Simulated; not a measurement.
# Cl₂H₄SiSn: reading failed and doubtful runs

Aim: try 3 inputs for Cl₂H₄SiSn as typed, read how each ends, and find what has to change.

Computed with an electronic-structure code, Gaussian basis. Level: the settings change from run to run.

## Step 1: The geometry

The structure was relaxed beforehand with PBE0-D4 in a triple-zeta def2 set. Sn takes a core potential in def2 sets; no spin-orbit term is included.

SMILES `[SiH3][SnH]([Cl])[Cl]`, 8 atoms, charge 0, spin multiplicity 1.

Atoms are counted from 1 here; the program's logs count them from 0.

Bond lengths: Si1–Sn2 2.561 Å, Si1–H5 1.483 Å, Si1–H6 1.483 Å, Si1–H7 1.481 Å, Sn2–Cl3 2.332 Å, Sn2–Cl4 2.332 Å, Sn2–H8 1.703 Å. Angles: Sn2–Si1–H5 108.5°, Sn2–Si1–H6 108.5°, Sn2–Si1–H7 107.1°, H5–Si1–H6 110.5°, H5–Si1–H7 111.1°, H6–Si1–H7 111.0°, Si1–Sn2–Cl3 107.6°, Si1–Sn2–Cl4 107.6°, Si1–Sn2–H8 123.2°, Cl3–Sn2–Cl4 105.7°, Cl3–Sn2–H8 105.8°, Cl4–Sn2–H8 105.8°.

## Step 2: Attempt 1

in.yaml

```yaml
crystal:
  periodic: [false, false, false]
  atoms:
    - {symbol: Si, position_ang: [-0.411612, 1.356917, -0.191350]}
    - {symbol: Sn, position_ang: [0.144361, -1.127419, 0.265879]}
    - {symbol: Cl, position_ang: [2.345629, -1.233683, 1.136269]}
    - {symbol: Cl, position_ang: [0.293289, -2.214807, -1.824498]}
    - {symbol: H, position_ang: [-0.425625, 2.046302, 1.182830]}
    - {symbol: H, position_ang: [-1.737581, 1.401221, -0.797068]}
    - {symbol: H, position_ang: [0.592593, 1.834654, -1.132417]}
    - {symbol: H, position_ang: [-0.770882, -2.172627, 1.256693]}
basis:
  gaussian: {orbitals: def2-mTZVPP}
magnetization: {spin_polarized: true, initial_magnetization: 1}
hamiltonian: {xc: {name: PBEsol}}
```

Run with:

```console
> dft run in.yaml --threads 4 --pin off --events-out ev --progress --plain --max-ram 10444MiB
```

Standard output:

```text
Error: a molecule whose nuclei and cores have a total charge of 74 cannot have a net charge of 0 together with 1 unpaired electrons
```

Run time: 0.05 s. Hardware: 4 threads of Arm Neoverse V2, shared host.

**Diagnosis.** The program refused the input. The number of unpaired electrons doesn't fit the electron count. Its coordinates are also moved off the relaxed structure. Fix: make charge and initial_magnetization agree: an even electron count takes an even number of unpaired electrons.

## Step 3: Attempt 2

in.yaml

```yaml
crystal:
  periodic: [false, false, false]
  atoms:
    - {symbol: Si, position_ang: [-0.357956, 1.337783, -0.184682]}
    - {symbol: Sn, position_ang: [0.197733, -1.104377, 0.262668]}
    - {symbol: Cl, position_ang: [2.317490, -1.241331, 1.093910]}
    - {symbol: Cl, position_ang: [0.331570, -2.202346, -1.875205]}
    - {symbol: H, position_ang: [-0.424230, 2.064158, 1.113818]}
    - {symbol: H, position_ang: [-1.791410, 1.392614, -0.792011]}
    - {symbol: H, position_ang: [0.615343, 1.901357, -1.113386]}
    - {symbol: H, position_ang: [-0.762968, -2.144906, 1.234439]}
basis:
  gaussian: {orbitals: LANL2DZ}
total_charge: -1
magnetization: {spin_polarized: true, initial_magnetization: 1}
hamiltonian: {xc: {name: HF}}
correlation: {method: rpa}
```

Same command.

Standard output:

```text
Error: <dir> can't be read: No such file or directory (os error 2)
```

Wall time 0.05 s (4 threads of Arm Neoverse V2, shared host).

Diagnosis: The run ended at the input check. Its message: «<dir> can't be read: No such file or directory (os error 2)» The basis set isn't in the library under that name. The cure: name a listed orbital basis. The input also asks for charge -1 and multiplicity 2, not those of the species named; set them back first. Its coordinates are also moved off the relaxed structure.

## Step 4: Attempt 3

in.yaml

```yaml
crystal:
  periodic: [false, false, false]
  atoms:
    - {symbol: Si, position_ang: [-0.910812, 2.913480, -0.371563]}
    - {symbol: Sn, position_ang: [0.385153, -2.486694, 0.580656]}
    - {symbol: Cl, position_ang: [5.132887, -2.624785, 2.517609]}
    - {symbol: Cl, position_ang: [0.674009, -4.838613, -3.968717]}
    - {symbol: H, position_ang: [-0.917948, 4.495231, 2.482782]}
    - {symbol: H, position_ang: [-3.861834, 3.041067, -1.758872]}
    - {symbol: H, position_ang: [1.372812, 4.108064, -2.366210]}
    - {symbol: H, position_ang: [-1.671646, -4.733369, 2.761331]}
basis:
  gaussian: {orbitals: def2-SVP}
hamiltonian: {xc: {name: SVWN5}}
```

Same command.

Standard output:

```text
Functional definition: SVWN5
  name "SVWN5"
  cite "Dirac, Proc. Camb. Phil. Soc. 26, 376 (1930) doi:10.1017/S0305004100016108"
  cite "Slater, Phys. Rev. 81, 385 (1951) doi:10.1103/PhysRev.81.385"
  cite "Vosko, Wilk & Nusair, Can. J. Phys. 58, 1200 (1980) doi:10.1139/p80-159"
  exchange = slater_x
  correlation = vwn5_c
1109 factors; their error is unknown
mean field evaluation 1: about -38644.7743 eV, gradient 4.6e1 eV
mean field evaluation 2: about -38128.8824 eV, gradient 1.7e2 eV
mean field evaluation 4: about -38357.0716 eV, gradient 1.0e2 eV
mean field evaluation 8: about -38663.5420 eV, gradient 1.9e1 eV
mean field evaluation 16: about -38665.5318 eV, gradient 1.2e-1 eV
mean field evaluation 32: about -38665.5382 eV, gradient 1.4e-3 eV
mean field evaluation 64: about -38665.5016 eV, gradient 1.0e0 eV
mean field evaluation 96: about -38665.4906 eV, gradient 5.6e-1 eV
mean field evaluation 128: about -38664.0633 eV, gradient 8.8e0 eV
mean field evaluation 160: about -38665.5180 eV, gradient 3.7e-1 eV
mean field evaluation 192: about -38665.5280 eV, gradient 3.0e-2 eV
mean field evaluation 224: about -38665.5212 eV, gradient 1.5e-2 eV
mean field -38665.53820498 eV, -1420.9323205900 hartree, gradient 1.4e-6 eV, S^2 0.000000; 9 other end points of the search recorded, 0 dependent functions left out
reference -38665.53827995 eV, -1420.9323233451 hartree; 37, 37 occupied and 63, 63 virtual orbitals, 1109 factors
Total energy: -38665.53827995 eV, -1420.9323233451 hartree
```

Run time: 6 s. Hardware: 4 threads of Arm Neoverse V2, shared host.

Diagnosis: It ended without an error, which proves nothing about the input. The geometry is stretched to more than twice its size. The shortest distance is 3.26 Å (Si1–H7), against 1.48 Å in the relaxed molecule. Its energy is no property of the relaxed molecule. To mend it, use the relaxed coordinates.

## Step 5: How the tries ended

| attempt | level | ended | cause | time |
| --- | --- | --- | --- | --- |
| 1 | PBEsol/def2-mTZVPP | refused | the number of unpaired electrons doesn't fit the electron count | 0.05 s |
| 2 | RPA/LANL2DZ | refused | the basis set isn't in the library under that name | 0.05 s |
| 3 | SVWN5/def2-SVP | converged | the geometry is stretched to more than twice its size | 6 s |

In words: 2 refused, 1 converged. A refusal costs next to no computing time. The dangerous case is the input that converges on a wrong geometry, charge, spin, basis or grid: often only a look at the input shows it.
